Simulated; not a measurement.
# CHGe₂ (doublet): correlated methods under varied settings at a displaced geometry (v2)

Aim: run CHGe₂ (doublet) at one geometry under a spread of methods and options, and see what each costs and gives.

The runs use an electronic-structure code, Gaussian basis; the settings change from run to run.

20 further runs of the same task are left out: 7 that didn't finish, 13 set aside as unsound or not needed. Runs told in other sessions of the task aren't counted.

## 1. The system

The geometry is a PBE0/def2-TZVP stationary point (not a proven minimum) with its atoms shifted at random (size 0.100 Å). No spin-orbit coupling is included. The filled d shell of Ge may be among the frozen orbitals whatever the setting's name suggests.

4 atoms, charge 0, spin multiplicity 2.

Atoms are counted from 1 here; the program's logs count them from 0.

Bond lengths: C1–Ge2 1.883 Å, C1–Ge3 1.844 Å, C1–H4 1.166 Å, Ge2–Ge3 2.641 Å. Angles: Ge2–C1–Ge3 90.2°, Ge2–C1–H4 133.6°, Ge3–C1–H4 135.5°, C1–Ge2–Ge3 44.3°, C1–Ge3–Ge2 45.5°.

## 2. CASCI(3,2)/STO-3G

Contents of in.yaml:

```yaml
crystal:
  periodic: [false, false, false]
  atoms:
    - {symbol: C, position_ang: [0.116188, -1.193873, -0.007024]}
    - {symbol: Ge, position_ang: [-0.048686, 0.131283, 1.320236]}
    - {symbol: Ge, position_ang: [0.027934, 0.098859, -1.319277]}
    - {symbol: H, position_ang: [0.111043, -2.359480, 0.014603]}
basis:
  gaussian: {orbitals: STO-3G, point_charges: [{charge: -1.00, position_ang: [3.553, -0.694, -0.993]}]}
magnetization: {spin_polarized: false, initial_magnetization: 1}
correlation: {active_space: {window: {electrons: 3, orbitals: 2}, fixed_orbitals: true}}
accuracy: high
scf: {lower_state_search: off}
output: {forces: true}
```

Command:

```
$ dft run in.yaml --threads 1 --pin off --events-out ev --progress --plain --max-ram 2393MiB
```

Output:

```text
Functional definition: HF
  name "HF"
  cite "Fock, Z. Phys. 61, 126 (1930) doi:10.1007/BF01340294"
  parent pbe
  exchange = exact_x
  correlation = 0
these checks for a lower state are left out or cut short: starts, cluster_reference, orbital_swaps, neighbouring_geometries, increment
615 factors; integrals over basis functions are off by at most 4.7e-9 eV
mean field evaluation 1: about -112691.6859 eV, gradient 8.8e0 eV
mean field evaluation 2: about -112691.7408 eV, gradient 8.7e0 eV
mean field evaluation 4: about -112692.1722 eV, gradient 2.2e0 eV
mean field evaluation 8: about -112692.1929 eV, gradient 2.8e-3 eV
mean field -112692.19289832 eV, -4141.3617035013 hartree, gradient 1.9e-8 eV, S^2 0.750000; 0 other end points of the search recorded, 0 dependent functions left out
reference -112692.19289832 eV, -4141.3617035013 hartree; 36, 35 occupied and 6, 7 virtual orbitals, 615 factors
state -112692.19289832 eV, -4141.3617035013 hartree
the calculation of the forces begins
Total energy: -112692.19289832 eV, -4141.3617035013 hartree
Atom 0 at     0.116188    -1.193873    -0.007024 Å, force    -1.115417     2.222127     0.193273 eV/Å
Atom 1 at    -0.048686     0.131283     1.320236 Å, force     0.568590    -2.863935    -4.619371 eV/Å
Atom 2 at     0.027934     0.098859    -1.319277 Å, force     0.488895    -2.633603     4.452083 eV/Å
Atom 3 at     0.111043    -2.359480     0.014603 Å, force     0.241059     3.180930    -0.005663 eV/Å
Dipole moment:     0.173427    -0.129324    -0.158353 e Å
Checks for a lower state left out: starts, cluster_reference, orbital_swaps, neighbouring_geometries, increment
```

Run time: 1.6 s. Hardware: 1 thread of Intel Xeon at 2.80GHz, shared host.

From the report: 2 determinants; active occupations 2.00, 1.00. With so small a space the active step adds no correlation: the energy is the mean field's.

## 3. BCCD(T) on UHF/STO-3G

Contents of in.yaml:

```yaml
crystal:
  periodic: [false, false, false]
  atoms:
    - {symbol: C, position_ang: [0.116188, -1.193873, -0.007024]}
    - {symbol: Ge, position_ang: [-0.048686, 0.131283, 1.320236]}
    - {symbol: Ge, position_ang: [0.027934, 0.098859, -1.319277]}
    - {symbol: H, position_ang: [0.111043, -2.359480, 0.014603]}
basis:
  gaussian: {orbitals: STO-3G}
magnetization: {spin_polarized: true, initial_magnetization: 1}
correlation: {method: bccd_t, electrons: valence}
```

Same command.

Output (excerpt; [...] marks lines left out):

```text
Functional definition: HF
  name "HF"
  cite "Fock, Z. Phys. 61, 126 (1930) doi:10.1007/BF01340294"
  parent pbe
[...]
435 factors; integrals over basis functions are off by at most 3.3e-5 eV
[...]
mean field -112692.16510594 eV, -4141.3606821503 hartree, gradient 2.4e-6 eV, S^2 1.004540; 5 other end points of the search recorded, 0 dependent functions left out
determinant -112692.16510594 eV, -4141.3606821503 hartree, with singles and doubles -112696.64678742 eV, -4141.5253809068 hartree
determinant -112690.76291680 eV, -4141.3091526498 hartree, with singles and doubles -112694.67944127 eV, -4141.4530822694 hartree
19 core orbitals not correlated: weight in the atoms' cores, before any rotation towards them, 1.000 or more for the frozen orbitals, at most 0.000 for the correlated occupied ones
reference -112692.16510594 eV, -4141.3606821503 hartree; 17, 16 occupied and 6, 7 virtual orbitals, 435 factors
second order -3.59133172 eV of doubles, -0.00000000 eV of singles
cycle   1  -4.46597137 eV  change    1.6e-2 eV  update   3.1e-2
[...]
cycle  12  -4.46604031 eV  change    4.0e-6 eV  update   4.1e-5
perturbative correction -0.21128412 eV, -0.0077645483 hartree
Total energy: -112696.84243037 eV, -4141.5325706526 hartree
```

Wall time 6.5 s (1 thread of Intel Xeon at 2.80GHz, shared host).

From the report: ⟨S²⟩ of the determinant 1.005 (pure doublet: 0.75); correlation -4.6773 eV; largest double amplitude 0.15.

## 4. CCSD(T)/cc-pVDZ

Edit in.yaml of step 3 so:

```diff
@@ -8,4 +8,6 @@
 basis:
-  gaussian: {orbitals: STO-3G}
-magnetization: {spin_polarized: true, initial_magnetization: 1}
-correlation: {method: bccd_t, electrons: valence}
+  gaussian: {orbitals: cc-pVDZ}
+magnetization: {spin_polarized: false, initial_magnetization: 1}
+hamiltonian: {xc: {name: r2SCAN}}
+correlation: {method: ccsd_t, electrons: outside_noble_gas, diis_vectors: 12}
+scf: {lower_state_search: light}
```

Same command.

Output (excerpt; [...] marks lines left out):

```text
Functional definition: r2SCAN
  name "r2SCAN"
  cite "Furness, Kaplan, Ning, Perdew & Sun, J. Phys. Chem. Lett. 11, 8208 (2020) doi:10.1021/acs.jpclett.0c02405"
  cite "Furness, Kaplan, Ning, Perdew & Sun, J. Phys. Chem. Lett. 11, 9248 (2020) doi:10.1021/acs.jpclett.0c03077"
  parent r2scan
[...]
835 factors; integrals over basis functions are off by at most 1.1e-3 eV
[...]
mean field -114084.76113449 eV, -4192.5376422640 hartree, gradient 5.1e-6 eV, S^2 0.750000; 2 other end points of the search recorded, 0 dependent functions left out
[...]
29 core orbitals not correlated: weight in the atoms' cores, before any rotation towards them, 0.999 or more for the frozen orbitals, at most 0.002 for the correlated occupied ones
reference -113988.98551723 eV, -4189.0179532487 hartree; 7, 6 occupied and 37, 38 virtual orbitals, 835 factors
second order -8.06320992 eV of doubles, -0.38454103 eV of singles
cycle   1  -8.28787897 eV  change    1.5e-1 eV  update   1.0e-1
[...]
cycle  11  -8.71496250 eV  change   -9.6e-6 eV  update   1.6e-5
perturbative correction -0.48474808 eV, -0.0178141634 hartree
Total energy: -113998.18522781 eV, -4189.3560363767 hartree
```

It took 18 s on 1 thread of Intel Xeon at 2.80GHz, shared host; peak memory 0.32 GiB.

From the report: correlation -9.1997 eV; T1 0.022; largest double amplitude 0.10. The orbitals are Kohn-Sham ones, so correlation energy and T1 don't compare with those on Hartree-Fock orbitals.

## 5. HF (ROHF)/cc-pVDZ

Contents of in.yaml:

```yaml
crystal:
  periodic: [false, false, false]
  atoms:
    - {symbol: C, position_ang: [0.116188, -1.193873, -0.007024]}
    - {symbol: Ge, position_ang: [-0.048686, 0.131283, 1.320236]}
    - {symbol: Ge, position_ang: [0.027934, 0.098859, -1.319277]}
    - {symbol: H, position_ang: [0.111043, -2.359480, 0.014603]}
basis:
  gaussian: {orbitals: cc-pVDZ, point_charges: [{charge: -0.50, position_ang: [2.698, -0.197, -0.891]}]}
magnetization: {spin_polarized: false, initial_magnetization: 1}
hamiltonian: {xc: hf}
output: {forces: true, orbitals: {seedname: orbitals}}
```

Launched as before.

Output (excerpt; [...] marks lines left out):

```text
Functional definition: HF
  name "HF"
  cite "Fock, Z. Phys. 61, 126 (1930) doi:10.1007/BF01340294"
  parent pbe
[...]
835 factors; integrals over basis functions are off by at most 1.1e-3 eV
[...]
mean field -113990.04388478 eV, -4189.0568475388 hartree, gradient 9.9e-6 eV, S^2 0.750000; 0 other end points of the search recorded, 0 dependent functions left out
[...]
reference -113990.04388478 eV, -4189.0568475388 hartree; 36, 35 occupied and 37, 38 virtual orbitals, 835 factors
Total energy: -113990.04388478 eV, -4189.0568475388 hartree
Atom 0 at     0.116188    -1.193873    -0.007024 Å, force    -0.660107    -1.931699     0.656809 eV/Å
Atom 1 at    -0.048686     0.131283     1.320236 Å, force     0.151856    -0.613145    -0.370371 eV/Å
Atom 2 at     0.027934     0.098859    -1.319277 Å, force     0.629767    -0.073583    -0.118269 eV/Å
Atom 3 at     0.111043    -2.359480     0.014603 Å, force     0.203347     2.479125    -0.011359 eV/Å
Dipole moment:     0.270149    -0.137891    -0.206679 e Å
```

It took 3.8 s on 1 thread of Intel Xeon at 2.80GHz, shared host.

## 6. MP2 on ROHF/STO-3G

Edit in.yaml of step 5 so:

```diff
@@ -8,5 +8,5 @@
 basis:
-  gaussian: {orbitals: cc-pVDZ, point_charges: [{charge: -0.50, position_ang: [2.698, -0.197, -0.891]}]}
+  gaussian: {orbitals: STO-3G, fitting: {mean_field: def2-universal-jkfit}}
 magnetization: {spin_polarized: false, initial_magnetization: 1}
-hamiltonian: {xc: hf}
-output: {forces: true, orbitals: {seedname: orbitals}}
+correlation: {method: mp2, electrons: valence}
+accuracy: high
```

The command is unchanged.

Output (excerpt; [...] marks lines left out):

```text
Functional definition: HF
  name "HF"
  cite "Fock, Z. Phys. 61, 126 (1930) doi:10.1007/BF01340294"
  parent pbe
[...]
625 factors; integrals over basis functions are off by at most 1.6e-2 eV
[...]
mean field -112691.98940251 eV, -4141.3542251684 hartree, gradient 2.6e-8 eV, S^2 0.750000; 1 other end points of the search recorded, 0 dependent functions left out
[...]
19 core orbitals not correlated: weight in the atoms' cores, before any rotation towards them, 1.000 or more for the frozen orbitals, at most 0.000 for the correlated occupied ones
reference -112691.98940251 eV, -4141.3542251684 hartree; 17, 16 occupied and 6, 7 virtual orbitals, 625 factors
second order -4.18890827 eV of doubles, -0.04675227 eV of singles
Total energy: -112696.22506305 eV, -4141.5098828222 hartree
```

Run time: 3.5 s. Hardware: 1 thread of Intel Xeon at 2.80GHz, shared host.

## 7. BCCD(T) on ROHF/cc-pVDZ

Edit in.yaml of step 6 so:

```diff
@@ -8,5 +8,5 @@
 basis:
-  gaussian: {orbitals: STO-3G, fitting: {mean_field: def2-universal-jkfit}}
+  gaussian: {orbitals: cc-pVDZ}
 magnetization: {spin_polarized: false, initial_magnetization: 1}
-correlation: {method: mp2, electrons: valence}
+correlation: {method: bccd_t, electrons: outside_noble_gas}
 accuracy: high
```

Same command.

Output (excerpt; [...] marks lines left out):

```text
Functional definition: HF
  name "HF"
  cite "Fock, Z. Phys. 61, 126 (1930) doi:10.1007/BF01340294"
  parent pbe
[...]
1560 factors; integrals over basis functions are off by at most 4.4e-9 eV
[...]
mean field -113989.83689118 eV, -4189.0492406643 hartree, gradient 2.2e-8 eV, S^2 0.750000; 7 other end points of the search recorded, 0 dependent functions left out
[...]
determinant -113989.83689118 eV, -4189.0492406643 hartree, with singles and doubles -113998.17223507 eV, -4189.3555589025 hartree
determinant -113988.17982925 eV, -4188.9883447616 hartree, with singles and doubles -113996.12598015 eV, -4189.2803604213 hartree
determinant -113988.00274695 eV, -4188.9818371073 hartree, with singles and doubles -113996.67510695 eV, -4189.3005404588 hartree
determinant -113987.69226302 eV, -4188.9704270330 hartree, with singles and doubles -113996.11841661 eV, -4189.2800824662 hartree
determinant -113986.52416877 eV, -4188.9275003610 hartree, with singles and doubles -113995.02112737 eV, -4189.2397578304 hartree
29 core orbitals not correlated: weight in the atoms' cores, before any rotation towards them, 0.998 or more for the frozen orbitals, at most 0.002 for the correlated occupied ones
reference -113989.83689118 eV, -4189.0492406643 hartree; 7, 6 occupied and 37, 38 virtual orbitals, 1560 factors
second order -7.60730751 eV of doubles, -0.05464205 eV of singles
cycle   1  -8.31461492 eV  change    2.1e-2 eV  update   5.7e-3
[...]
cycle  28  -8.31808371 eV  change  -4.4e-10 eV  update   1.1e-9
perturbative correction -0.46396469 eV, -0.0170503878 hartree
Total energy: -113998.61893958 eV, -4189.3719749902 hartree
```

Wall time 35 s (1 thread of Intel Xeon at 2.80GHz, shared host); peak memory 0.37 GiB.

From the report: correlation -8.7820 eV; largest double amplitude 0.10.

## 8. CCSD on UHF/def2-SVP

Edit in.yaml of step 7 so:

```diff
@@ -8,5 +8,5 @@
 basis:
-  gaussian: {orbitals: cc-pVDZ}
-magnetization: {spin_polarized: false, initial_magnetization: 1}
-correlation: {method: bccd_t, electrons: outside_noble_gas}
-accuracy: high
+  gaussian: {orbitals: def2-SVP}
+magnetization: {spin_polarized: true, initial_magnetization: 1}
+correlation: {method: ccsd, electrons: outside_noble_gas}
+scf: {omitted_lower_state_checks: [cluster_reference]}
```

Launched as before.

Output (excerpt; [...] marks lines left out):

```text
Functional definition: HF
  name "HF"
  cite "Fock, Z. Phys. 61, 126 (1930) doi:10.1007/BF01340294"
  parent pbe
[...]
831 factors; integrals over basis functions are off by at most 7.6e-4 eV
[...]
mean field -113976.44962299 eV, -4188.5572676327 hartree, gradient 2.6e-6 eV, S^2 0.809540; 9 other end points of the search recorded, 0 dependent functions left out
29 core orbitals not correlated: weight in the atoms' cores, before any rotation towards them, 0.998 or more for the frozen orbitals, at most 0.002 for the correlated occupied ones
reference -113976.44962299 eV, -4188.5572676327 hartree; 7, 6 occupied and 47, 48 virtual orbitals, 831 factors
second order -7.45033690 eV of doubles, -0.00000000 eV of singles
cycle   1  -7.76052237 eV  change   -3.1e-1 eV  update   1.0e-1
[...]
cycle  14  -8.19529553 eV  change    9.6e-6 eV  update   7.9e-6
Total energy: -113984.64491852 eV, -4188.8584391883 hartree
Checks for a lower state left out: cluster_reference
```

Wall time 11 s (1 thread of Intel Xeon at 2.80GHz, shared host); peak memory 0.29 GiB.

From the report: ⟨S²⟩ of the determinant 0.810 (pure doublet: 0.75); correlation -8.1953 eV; T1 0.026; largest double amplitude 0.10.

## 9. BCCD on UHF/cc-pVDZ

Edit in.yaml of step 8 so:

```diff
@@ -8,5 +8,6 @@
 basis:
-  gaussian: {orbitals: def2-SVP}
+  gaussian: {orbitals: cc-pVDZ}
 magnetization: {spin_polarized: true, initial_magnetization: 1}
-correlation: {method: ccsd, electrons: outside_noble_gas}
-scf: {omitted_lower_state_checks: [cluster_reference]}
+correlation: {method: bccd, electrons: outside_noble_gas, diis_vectors: 2}
+scf: {lower_state_search: off}
+output: {forces: true}
```

The command is unchanged.

Output (excerpt; [...] marks lines left out):

```text
Functional definition: HF
  name "HF"
  cite "Fock, Z. Phys. 61, 126 (1930) doi:10.1007/BF01340294"
  parent pbe
[...]
835 factors; integrals over basis functions are off by at most 1.1e-3 eV
[...]
mean field -113989.96263314 eV, -4189.0538615960 hartree, gradient 2.9e-6 eV, S^2 0.807438; 0 other end points of the search recorded, 0 dependent functions left out
29 core orbitals not correlated: weight in the atoms' cores, before any rotation towards them, 0.998 or more for the frozen orbitals, at most 0.002 for the correlated occupied ones
reference -113989.96263314 eV, -4189.0538615960 hartree; 7, 6 occupied and 37, 38 virtual orbitals, 835 factors
second order -7.46748938 eV of doubles, -0.00000000 eV of singles
cycle   1  -7.81051135 eV  change   -3.4e-1 eV  update   1.0e-1
[...]
cycle  29  -8.19421075 eV  change    4.7e-8 eV  update   3.8e-7
[...]
Total energy: -113998.15684389 eV, -4189.3549932869 hartree
Atom 0 at     0.116188    -1.193873    -0.007024 Å, force    -0.153332    -2.505268     0.401952 eV/Å
Atom 1 at    -0.048686     0.131283     1.320236 Å, force     0.026390     0.081400     0.290926 eV/Å
Atom 2 at     0.027934     0.098859    -1.319277 Å, force     0.018216     0.509214    -0.696371 eV/Å
Atom 3 at     0.111043    -2.359480     0.014603 Å, force     0.108726     1.914653     0.003494 eV/Å
Dipole moment:    -0.016698    -0.138714     0.006267 e Å
Checks for a lower state left out: starts, cluster_reference, orbital_swaps, neighbouring_geometries, increment
```

Wall time 13 s (1 thread of Intel Xeon at 2.80GHz, shared host); peak memory 0.31 GiB.

From the report: ⟨S²⟩ of the determinant 0.807 (pure doublet: 0.75); correlation -8.1942 eV; largest double amplitude 0.10.

## 10. BCCD(T) on UHF/STO-3G

Edit in.yaml of step 9 so:

```diff
@@ -8,6 +8,6 @@
 basis:
-  gaussian: {orbitals: cc-pVDZ}
+  gaussian: {orbitals: STO-3G}
 magnetization: {spin_polarized: true, initial_magnetization: 1}
-correlation: {method: bccd, electrons: outside_noble_gas, diis_vectors: 2}
-scf: {lower_state_search: off}
+correlation: {method: bccd_t, electrons: outside_noble_gas}
+scf: {lower_state_search: light}
 output: {forces: true}
```

Same command.

Output (excerpt; [...] marks lines left out):

```text
Functional definition: HF
  name "HF"
  cite "Fock, Z. Phys. 61, 126 (1930) doi:10.1007/BF01340294"
  parent pbe
[...]
435 factors; integrals over basis functions are off by at most 3.3e-5 eV
[...]
mean field -112692.16510594 eV, -4141.3606821503 hartree, gradient 2.4e-6 eV, S^2 1.004540; 5 other end points of the search recorded, 0 dependent functions left out
determinant -112692.16510594 eV, -4141.3606821503 hartree, with singles and doubles -112696.53767185 eV, -4141.5213709837 hartree
determinant -112690.76291680 eV, -4141.3091526498 hartree, with singles and doubles -112694.56110127 eV, -4141.4487333544 hartree
29 core orbitals not correlated, not the lowest: weight in the atoms' cores, before any rotation towards them, 0.677 or more for the frozen orbitals, at most 0.337 for the correlated occupied ones
reference -112692.16510594 eV, -4141.3606821503 hartree; 7, 6 occupied and 6, 7 virtual orbitals, 435 factors
second order -3.46652252 eV of doubles, -0.00000000 eV of singles
cycle   1  -4.35905359 eV  change    1.4e-2 eV  update   3.1e-2
[...]
cycle  19  -4.35787782 eV  change    8.3e-8 eV  update   2.4e-7
perturbative correction -0.20063371 eV, -0.0073731527 hartree
[...]
Total energy: -112696.72361746 eV, -4141.5282043590 hartree
Atom 0 at     0.116188    -1.193873    -0.007024 Å, force    -0.529516     1.046405     0.006052 eV/Å
Atom 1 at    -0.048686     0.131283     1.320236 Å, force     0.283554    -1.517996    -3.011961 eV/Å
Atom 2 at     0.027934     0.098859    -1.319277 Å, force     0.111277    -1.380887     2.982646 eV/Å
Atom 3 at     0.111043    -2.359480     0.014603 Å, force     0.134684     1.852478     0.023264 eV/Å
Dipole moment:    -0.002700    -0.137601     0.008754 e Å
```

Wall time 6.5 s (1 thread of Intel Xeon at 2.80GHz, shared host).

From the report: ⟨S²⟩ of the determinant 1.005 (pure doublet: 0.75); correlation -4.5585 eV; largest double amplitude 0.15.

## 11. The runs in one table

Where basis and cores are those of an earlier UCCSDT(Q)/cc-pVDZ run (-113998.6871 eV), and the records show the same count of frozen orbitals and kind of state, the miss against it is given; a blank cell means that this couldn't be shown.

```csv
level,correlated,functions,energy (eV),from UCCSDT(Q) (meV),time
"CASCI(3,2)/STO-3G (beside a point charge)",,42,-112692.1929,,1.6 s
BCCD(T) on UHF/STO-3G,valence,42,-112696.8424,,6.5 s
CCSD(T)/cc-pVDZ (on r2SCAN orbitals),outside noble gas,73,-113998.1852,501.9,18 s
HF (ROHF)/cc-pVDZ (beside a point charge),,73,-113990.0439,,3.8 s
MP2 on ROHF/STO-3G,valence,42,-112696.2251,,3.5 s
BCCD(T) on ROHF/cc-pVDZ,outside noble gas,73,-113998.6189,68.2,35 s
CCSD on UHF/def2-SVP,outside noble gas,83,-113984.6449,,11 s
BCCD on UHF/cc-pVDZ,outside noble gas,73,-113998.1568,530.3,13 s
BCCD(T) on UHF/STO-3G,outside noble gas,42,-112696.7236,,6.5 s
```

## 12. Outcome

| quantity | value |
| --- | --- |
| runs | 9 |
| quickest | CASCI(3,2)/STO-3G (beside a point charge), 1.6 s |
| slowest | BCCD(T) on ROHF/cc-pVDZ, 35 s |

Total energies in different bases, with other cores or another treatment of relativity can't be set against each other. «valence» and «outside noble gas» are the program's key words; the logs give how many orbitals each freezes, and for Ga to Kr the 3d shell needn't follow the word's plain sense. BCCD(T) on ROHF/cc-pVDZ took 22 times as long as CASCI(3,2)/STO-3G (beside a point charge); the jobs differ in more than the method. Among the correlated runs with a miss given, it spans +68 to +530 meV. Cores frozen from Kohn-Sham orbitals shift the total energy.
